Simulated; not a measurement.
**HfO2: random displacements**

Aim: for HfO2, compute energies and forces of randomly disturbed cells.

Computed with an electronic-structure code (DFT PBE, scalar-relativistic, plane waves, PAW, unless a step's input says otherwise).

## Step 1: The structure to begin with

The structure is cubic, space group Fm-3m (No. 225). Conventional cell: a = 5.115 Å, b = 5.115 Å, c = 5.115 Å, α = 90.00°, β = 90.00°, γ = 90.00°. Hf (site symmetry m-3m) is surrounded by 8 O at 2.21 Å. O (site symmetry -43m) is surrounded by 4 Hf at 2.21 Å.

Coordinates:

```cif
data_structure
_symmetry_space_group_name_H-M 'P 1'
_symmetry_Int_Tables_number 1
_cell_length_a 5.1150
_cell_length_b 5.1150
_cell_length_c 5.1150
_cell_angle_alpha 90.000
_cell_angle_beta 90.000
_cell_angle_gamma 90.000
_cell_volume 133.82
loop_
_atom_site_label
_atom_site_type_symbol
_atom_site_fract_x
_atom_site_fract_y
_atom_site_fract_z
_atom_site_occupancy
Hf1 Hf 0.00000 0.50000 0.50000 1
Hf2 Hf 0.50000 0.00000 0.50000 1
Hf3 Hf 0.50000 0.50000 0.00000 1
Hf4 Hf 0.00000 0.00000 0.00000 1
O1 O 0.25000 0.25000 0.25000 1
O2 O 0.75000 0.75000 0.25000 1
O3 O 0.75000 0.25000 0.75000 1
O4 O 0.25000 0.75000 0.75000 1
O5 O 0.75000 0.75000 0.75000 1
O6 O 0.25000 0.25000 0.75000 1
O7 O 0.25000 0.75000 0.25000 1
O8 O 0.75000 0.25000 0.25000 1
```

No relaxation comes first: the listed cell is the starting point.

## Step 2: The undisturbed cell

input.yaml

```yaml
crystal:
  lattice:
    - [5.115, 0.0, 0.0]
    - [0.0, -5.115, 0.0]
    - [0.0, 0.0, -5.115]
  atoms:
    - { symbol: Hf, position: [0.0, 0.5, 0.5] }
    - { symbol: Hf, position: [0.5, 0.0, 0.5] }
    - { symbol: Hf, position: [0.5, 0.5, 0.0] }
    - { symbol: Hf, position: [0.0, 0.0, 0.0] }
    - { symbol: O, position: [0.25, 0.25, 0.25] }
    - { symbol: O, position: [0.75, 0.75, 0.25] }
    - { symbol: O, position: [0.75, 0.25, 0.75] }
    - { symbol: O, position: [0.25, 0.75, 0.75] }
    - { symbol: O, position: [0.75, 0.75, 0.75] }
    - { symbol: O, position: [0.25, 0.25, 0.75] }
    - { symbol: O, position: [0.25, 0.75, 0.25] }
    - { symbol: O, position: [0.75, 0.25, 0.25] }
basis:
  ecutwfc: 420
kpoints:
  mp_grid: { grid: [6, 6, 6] }
hamiltonian:
  xc: pbe
scf:
  occupations: { method: gaussian, width: 0.05 }
output:
  forces: true
  stress: true
  eigenvalues: true
```

The run is started by

```sh
dft run input.yaml --threads 2 --pin off --max-ram 5120MiB --backend cpu --events-out ev --progress --plain --runs-dir out
```

What it wrote (excerpt; [...] marks lines left out):

```text
Warning: RAYON_NUM_THREADS=2 ignored (pool sized by the plan → 2); use --threads N
[...]
Pseudopotentials: kind: paw
Pseudopotential: Hf, paw, valence charge 26, recommended cutoff 420 eV (normal), Hf.paw
Pseudopotential: O, paw, valence charge 6, recommended cutoff 420 eV (normal), O.paw
Functional definition: PBE
[...]
Crystal: 12 atoms, lattice volume = 133.825 Å³
Basis set: ecut = 420 eV, 2601 PW (Γ), exchange–correlation on 72×72×72 points (8 copies of the dense FFT grid, shifted against one another)
Bands: 92, of which v1, the nominal top of the filled ones, is band 76 counted from 1 (75 counted from 0)
Symmetry: 192 space group operations
Space group: Fm-3m (ITA 225), of the structure as read, at distance tolerance 5.1e-5 Å
k-points: 20 of 216
[...]
SCF iter   1: F=—  HF=-67445.628442 eV  |F-HF|=—  |Δ(HF+E_count)|=         —  Δρ=2.37e-3  dr2=5.39e-3  ethr=1.77e-3  ⟨swp⟩=5.2  Hψ=5590  notcnv=0  defer=37
[...]
SCF iter   7: F=-67445.630880 eV  HF=-67445.630880 eV  |F-HF|=1.47e-8  |Δ(HF+E_count)|=   1.31e-6  Δρ=3.74e-6  dr2=1.05e-8  ethr=6.58e-11  ⟨swp⟩=7.5  Hψ=8728  notcnv=0
[...]
SCF converged after 7 iterations
Free energy (F): -67445.630880 eV
[...]
E sigma→0 (E₀):  -67445.630880 eV
Fermi energy:    17.385127 eV
[...]
--- Forces (eV/Å), atoms counted from 1 ---
  atom   1  Hf    -0.00000000    -0.00000000    -0.00000000
  atom   2  Hf     0.00000000     0.00000000     0.00000000
  atom   3  Hf     0.00000000    -0.00000000     0.00000000
  atom   4  Hf    -0.00000000     0.00000000     0.00000000
  atom   5  O      0.00000000     0.00000000    -0.00000000
  atom   6  O     -0.00000000     0.00000000    -0.00000000
  atom   7  O     -0.00000000     0.00000000     0.00000000
  atom   8  O      0.00000000    -0.00000000     0.00000000
[...]
--- Stress (GPa, compression-positive) ---
       -2.458590       0.000000      -0.000000
        0.000000      -2.458590       0.000000
       -0.000000      -0.000000      -2.458590
  P = ⅓ Tr σ = -2.4586 GPa (-24.586 kbar)
--- Band table (eV; the first three rows and the last of 20) ---
[...]
```

It took 8.2 s on 2 threads of Arm Neoverse V2, shared host; peak memory 0.54 GiB.

The reference gives a free energy of -67445.6309 eV, pressure -2.46 GPa, largest force 0.000 eV/Å and gap on the mesh 3.72 eV.

## Step 3: The scan: random displacements

All atoms are moved at random with no net shift, in some cells together with a random strain.

## Step 4: At rms move = 0.143 Å

input.yaml

```yaml
crystal:
  lattice:
    - [5.0211767513, 0.031067106, 0.1055058386]
    - [-0.031067106, -5.0807467831, 0.1614508093]
    - [-0.1055058386, 0.1614508093, -4.8681068986]
  atoms:
    - { symbol: Hf, position: [0.0102820742, 0.4840567004, 0.5097351453] }
    - { symbol: Hf, position: [0.4722601593, 0.005639935, 0.4865346759] }
    - { symbol: Hf, position: [0.5073240011, 0.4985448647, -0.0137829072] }
    - { symbol: Hf, position: [-0.0033942782, 0.0402083689, 0.0166491529] }
    - { symbol: O, position: [0.2360023724, 0.2225655159, 0.2522018033] }
    - { symbol: O, position: [0.7723914282, 0.7905861626, 0.2399715] }
    - { symbol: O, position: [0.7669799649, 0.2394186944, 0.7628538639] }
    - { symbol: O, position: [0.2587426902, 0.7397848278, 0.7330883316] }
    - { symbol: O, position: [0.7612727198, 0.7409188657, 0.7619761213] }
    - { symbol: O, position: [0.2475187726, 0.2571668274, 0.76201559] }
    - { symbol: O, position: [0.2332834118, 0.7491586592, 0.2348715848] }
    - { symbol: O, position: [0.7373366836, 0.2319505781, 0.2538851384] }
basis:
  ecutwfc: 420
kpoints:
  mp_grid: { grid: [6, 6, 6] }
hamiltonian:
  xc: pbe
scf:
  occupations: { method: gaussian, width: 0.05 }
output:
  forces: true
  stress: true
  eigenvalues: true
```

The run is started by

```sh
dft run input.yaml --threads 2 --pin off --max-ram 5120MiB --backend cpu --events-out ev --progress --plain --runs-dir out
```

What it wrote (excerpt; [...] marks lines left out):

```text
Warning: RAYON_NUM_THREADS=2 ignored (pool sized by the plan → 2); use --threads N
[...]
[... 4 set-up lines as earlier in the session ...]
[...]
Crystal: 12 atoms, lattice volume = 123.999 Å³
Basis set: ecut = 420 eV, 2417 PW (Γ), exchange–correlation on 72×72×72 points (8 copies of the dense FFT grid, shifted against one another)
Bands: 92, of which v1, the nominal top of the filled ones, is band 76 counted from 1 (75 counted from 0)
Symmetry: 1 space group operations
Space group: P1 (ITA 1), of the structure as read, at distance tolerance 5.0e-5 Å
k-points: 112 of 216 (time reversal used)
[...]
SCF converged after 8 iterations
Free energy (F): -67442.391438 eV
[...]
E sigma→0 (E₀):  -67442.391438 eV
Fermi energy:    19.164045 eV
[...]
--- Forces (eV/Å), atoms counted from 1 ---
  atom   1  Hf    -2.03132326    -3.16694920    -0.21187558
  atom   2  Hf     2.77127001     3.33592751    -0.96821403
  atom   3  Hf     1.87533663    -3.39756920    -0.69383930
  atom   4  Hf    -3.01998589     6.71613311     3.51235890
  atom   5  O      3.23898436    -4.39425872    -2.79215957
  atom   6  O     -2.13875309     2.57247793    -2.08903347
  atom   7  O     -1.48616963    -1.29627315     1.65934992
  atom   8  O      0.93888420    -0.98108221    -0.37884650
[...]
--- Stress (GPa, compression-positive) ---
       25.317472      -2.880331      -9.484706
       -2.880332      19.189761       5.893520
       -9.484707       5.893520      39.196016
  P = ⅓ Tr σ = 27.9011 GPa (279.011 kbar)
--- Band table (eV; the first three rows and the last of 112) ---
[...]
```

Wall time 81 s (2 threads of Arm Neoverse V2, shared host); peak memory 1 GiB.

## Step 5: Point rms move = 0.097 Å

input.yaml

```yaml
crystal:
  lattice:
    - [5.115, 0.0, 0.0]
    - [0.0, -5.115, 0.0]
    - [0.0, 0.0, -5.115]
  atoms:
    - { symbol: Hf, position: [-0.0189922489, 0.5076065397, 0.4982702927] }
    - { symbol: Hf, position: [0.4918562006, 0.0216723759, 0.4926828276] }
    - { symbol: Hf, position: [0.4909890546, 0.5046569936, -0.0072312596] }
    - { symbol: Hf, position: [0.0048807397, -0.0042749686, 0.0105889856] }
    - { symbol: O, position: [0.2449730386, 0.241641788, 0.2217020957] }
    - { symbol: O, position: [0.7529734392, 0.7464082134, 0.2563873616] }
    - { symbol: O, position: [0.7584273552, 0.2464898935, 0.7624370936] }
    - { symbol: O, position: [0.2477594417, 0.7253980517, 0.7496844408] }
    - { symbol: O, position: [0.7584849947, 0.7468051914, 0.7559028457] }
    - { symbol: O, position: [0.2491595167, 0.2654648728, 0.7568580843] }
    - { symbol: O, position: [0.2452601586, 0.7456678937, 0.2435336571] }
    - { symbol: O, position: [0.7742283093, 0.2524631548, 0.2591835751] }
basis:
  ecutwfc: 420
kpoints:
  mp_grid: { grid: [6, 6, 6] }
hamiltonian:
  xc: pbe
scf:
  occupations: { method: gaussian, width: 0.05 }
output:
  forces: true
  stress: true
  eigenvalues: true
```

The run is started by

```sh
dft run input.yaml --threads 2 --pin off --max-ram 5120MiB --backend cpu --events-out ev --progress --plain --runs-dir out
```

What it wrote (excerpt; [...] marks lines left out):

```text
[...]
SCF converged after 8 iterations
Free energy (F): -67444.879210 eV
[...]
E sigma→0 (E₀):  -67444.879210 eV
Fermi energy:    17.272934 eV
[...]
--- Forces (eV/Å), atoms counted from 1 ---
  atom   1  Hf     0.62952081    -0.16270669    -0.99770899
  atom   2  Hf     0.44217254     0.65579148    -0.63202960
  atom   3  Hf     0.56003983    -0.14089787     0.33755392
  atom   4  Hf    -0.57456899     0.41065063     1.06541545
  atom   5  O      1.81760741    -0.26844096    -2.06915640
  atom   6  O     -0.84699950    -0.77515377     0.18063974
  atom   7  O     -0.97460297     0.04641311     0.56759553
  atom   8  O      0.60078947    -2.21207654     0.33385206
[...]
--- Stress (GPa, compression-positive) ---
       -0.007336      -0.779878      -2.523947
       -0.779878       0.945507       0.699066
       -2.523947       0.699066       0.353574
  P = ⅓ Tr σ = 0.4306 GPa (4.306 kbar)
--- Band table (eV; the first three rows and the last of 112) ---
[...]
```

Wall time 81 s (2 threads of Arm Neoverse V2, shared host); peak memory 1.1 GiB.

## Step 6: rms move = 0.063 Å

input.yaml

```yaml
crystal:
  lattice:
    - [4.9599901346, 0.0292719239, -0.0107283865]
    - [-0.0292719239, -5.0158330767, -0.0637005927]
    - [0.0107283865, -0.0637005927, -5.0522587132]
  atoms:
    - { symbol: Hf, position: [-0.0009919592, 0.5005418517, 0.5216273712] }
    - { symbol: Hf, position: [0.5012171737, -0.0001036157, 0.4995965935] }
    - { symbol: Hf, position: [0.5054301995, 0.4986019455, -0.0005642931] }
    - { symbol: Hf, position: [0.0004940155, -0.0011507685, -0.0077930723] }
    - { symbol: O, position: [0.2495845109, 0.2497670461, 0.2413125561] }
    - { symbol: O, position: [0.7473868821, 0.7385567006, 0.2520460749] }
    - { symbol: O, position: [0.7536807386, 0.2586109846, 0.7488994809] }
    - { symbol: O, position: [0.2445652157, 0.7445260439, 0.7366947353] }
    - { symbol: O, position: [0.7365373546, 0.7582468213, 0.7531297583] }
    - { symbol: O, position: [0.2655117723, 0.2457332402, 0.7465997901] }
    - { symbol: O, position: [0.2542839315, 0.7570488043, 0.2555470617] }
    - { symbol: O, position: [0.7423001647, 0.249620946, 0.2529039435] }
basis:
  ecutwfc: 420
kpoints:
  mp_grid: { grid: [6, 6, 6] }
hamiltonian:
  xc: pbe
scf:
  occupations: { method: gaussian, width: 0.05 }
output:
  forces: true
  stress: true
  eigenvalues: true
```

The run is started by

```sh
dft run input.yaml --threads 2 --pin off --max-ram 5120MiB --backend cpu --events-out ev --progress --plain --runs-dir out
```

What it wrote (excerpt; [...] marks lines left out):

```text
[...]
SCF converged after 8 iterations
Free energy (F): -67444.935983 eV
[...]
E sigma→0 (E₀):  -67444.935983 eV
Fermi energy:    18.736303 eV
[...]
--- Forces (eV/Å), atoms counted from 1 ---
  atom   1  Hf     0.33915129    -0.14827394     2.51761513
  atom   2  Hf    -0.36657053    -0.08452988     1.46992067
  atom   3  Hf    -0.65537730     0.02447809    -1.41796703
  atom   4  Hf     0.35882010     0.04903987    -1.62324114
  atom   5  O     -0.92141573    -0.37643032    -0.37148930
  atom   6  O      0.63583130    -0.46214313    -0.05976954
  atom   7  O      0.25605099     0.37478748    -0.64680528
  atom   8  O     -0.54918444    -0.16681796    -1.51255674
[...]
--- Stress (GPa, compression-positive) ---
       20.712428      -3.583108      -0.082227
       -3.583108      15.678818      -2.738403
       -0.082227      -2.738403      11.622814
  P = ⅓ Tr σ = 16.0047 GPa (160.047 kbar)
--- Band table (eV; the first three rows and the last of 112) ---
[...]
```

Wall time 80 s (2 threads of Arm Neoverse V2, shared host); peak memory 1 GiB.

## Step 7: rms move = 0.357 Å

input.yaml

```yaml
crystal:
  lattice:
    - [5.13831564, -0.1869388837, -0.1054787135]
    - [0.1869388837, -5.2682083658, 0.2196314699]
    - [0.1054787135, 0.2196314699, -5.2562459907]
  atoms:
    - { symbol: Hf, position: [-0.0594425027, 0.4904667401, 0.5127139263] }
    - { symbol: Hf, position: [0.4979372365, 0.0010388688, 0.4702046987] }
    - { symbol: Hf, position: [0.4976476608, 0.5169133875, 0.0192724429] }
    - { symbol: Hf, position: [-0.0397758963, -0.0298820111, -0.0260594219] }
    - { symbol: O, position: [0.3126930972, 0.2564331818, 0.2806771819] }
    - { symbol: O, position: [0.6945266783, 0.7859271722, 0.2232992534] }
    - { symbol: O, position: [0.7725396668, 0.2107072263, 0.7556623304] }
    - { symbol: O, position: [0.2038170711, 0.6824475605, 0.7076585962] }
    - { symbol: O, position: [0.778018833, 0.7864033801, 0.7958475496] }
    - { symbol: O, position: [0.1965919652, 0.289281457, 0.752697524] }
    - { symbol: O, position: [0.3819437588, 0.7427626165, 0.2904369584] }
    - { symbol: O, position: [0.7635024312, 0.2675004203, 0.2175889601] }
basis:
  ecutwfc: 420
kpoints:
  mp_grid: { grid: [6, 6, 6] }
hamiltonian:
  xc: pbe
scf:
  occupations: { method: gaussian, width: 0.05 }
output:
  forces: true
  stress: true
  eigenvalues: true
```

The run is started by

```sh
dft run input.yaml --threads 2 --pin off --max-ram 5120MiB --backend cpu --events-out ev --progress --plain --runs-dir out
```

What it wrote (excerpt; [...] marks lines left out):

```text
[...]
SCF converged after 10 iterations
Free energy (F): -67431.513838 eV
[...]
E sigma→0 (E₀):  -67431.513838 eV
Fermi energy:    16.612530 eV
[...]
--- Forces (eV/Å), atoms counted from 1 ---
  atom   1  Hf     3.22227932     2.95773763    -1.57016697
  atom   2  Hf    -0.55993331    -9.92291571    -7.66436132
  atom   3  Hf    -1.43522683     5.58031329     3.49349470
  atom   4  Hf     9.32362660    -8.09249818    -5.40789195
  atom   5  O     -2.25503714    -0.91095817     1.44958637
  atom   6  O     16.05357646     0.00386187     2.00951421
  atom   7  O     -3.18546592    -2.98703650     2.90839227
  atom   8  O      3.55386780    -4.49598904    -1.93632221
[...]
--- Stress (GPa, compression-positive) ---
       42.916259     -13.112532       2.816408
      -13.112532      24.367052      20.426213
        2.816408      20.426214      17.028090
  P = ⅓ Tr σ = 28.1038 GPa (281.038 kbar)
--- Band table (eV; the first three rows and the last of 112) ---
[...]
```

It took 1.7 min on 2 threads of Arm Neoverse V2, shared host; peak memory 1.1 GiB.

## Step 8: Point rms move = 0.228 Å

input.yaml

```yaml
crystal:
  lattice:
    - [5.0679674572, 0.0294136848, 0.1196775716]
    - [-0.0294136848, -5.1404893453, -0.0092121779]
    - [-0.1196775716, -0.0092121779, -4.9355982215]
  atoms:
    - { symbol: Hf, position: [-0.0017919762, 0.5110750091, 0.516380002] }
    - { symbol: Hf, position: [0.5382139945, 0.0289874689, 0.5125173354] }
    - { symbol: Hf, position: [0.4726019758, 0.5081394982, -0.0083116049] }
    - { symbol: Hf, position: [-0.0486717466, -0.003760247, -0.0105250427] }
    - { symbol: O, position: [0.2711929236, 0.2617343445, 0.2309050054] }
    - { symbol: O, position: [0.7335735014, 0.7737688515, 0.2406927336] }
    - { symbol: O, position: [0.7442480447, 0.2443320048, 0.7026741174] }
    - { symbol: O, position: [0.2577360617, 0.7590078956, 0.7946454238] }
    - { symbol: O, position: [0.8215296726, 0.7291807707, 0.76994688] }
    - { symbol: O, position: [0.2318178155, 0.2243681181, 0.7761357978] }
    - { symbol: O, position: [0.269300136, 0.7421465478, 0.2542569949] }
    - { symbol: O, position: [0.710249597, 0.2210197379, 0.2206823573] }
basis:
  ecutwfc: 420
kpoints:
  mp_grid: { grid: [6, 6, 6] }
hamiltonian:
  xc: pbe
scf:
  occupations: { method: gaussian, width: 0.05 }
output:
  forces: true
  stress: true
  eigenvalues: true
```

The run is started by

```sh
dft run input.yaml --threads 2 --pin off --max-ram 5120MiB --backend cpu --events-out ev --progress --plain --runs-dir out
```

What it wrote (excerpt; [...] marks lines left out):

```text
Warning: RAYON_NUM_THREADS=2 ignored (pool sized by the plan → 2); use --threads N
[...]
[... 4 set-up lines as earlier in the session ...]
[...]
Crystal: 12 atoms, lattice volume = 128.503 Å³
Basis set: ecut = 420 eV, 2511 PW (Γ), exchange–correlation on 72×72×72 points (8 copies of the dense FFT grid, shifted against one another)
Bands: 92, of which v1, the nominal top of the filled ones, is band 76 counted from 1 (75 counted from 0)
[... 2 set-up lines as earlier in the session ...]
k-points: 112 of 216 (time reversal used)
[...]
SCF converged after 9 iterations
Free energy (F): -67440.056621 eV
[...]
E sigma→0 (E₀):  -67440.056621 eV
Fermi energy:    18.489457 eV
[...]
--- Forces (eV/Å), atoms counted from 1 ---
  atom   1  Hf     4.13513682     0.45344172     3.60695308
  atom   2  Hf    -8.78967198     5.85546162     5.84467253
  atom   3  Hf    -0.24745856     0.65439061    -2.71410754
  atom   4  Hf     5.81771407    -2.88260195    -4.33600487
  atom   5  O     -2.45685201     0.49387534    -3.24550497
  atom   6  O      0.99408720     2.49324980    -2.03802308
  atom   7  O      3.54940157    -4.43601620    -5.01341534
  atom   8  O      1.16677660     0.03315112     3.71758846
[...]
--- Stress (GPa, compression-positive) ---
       24.499935      -8.460234      -5.736581
       -8.460234      21.875654       9.023116
       -5.736581       9.023116      33.756797
  P = ⅓ Tr σ = 26.7108 GPa (267.108 kbar)
--- Band table (eV; the first three rows and the last of 112) ---
[...]
```

It took 88 s on 2 threads of Arm Neoverse V2, shared host; peak memory 1.1 GiB.

[end of part 1 of 2]
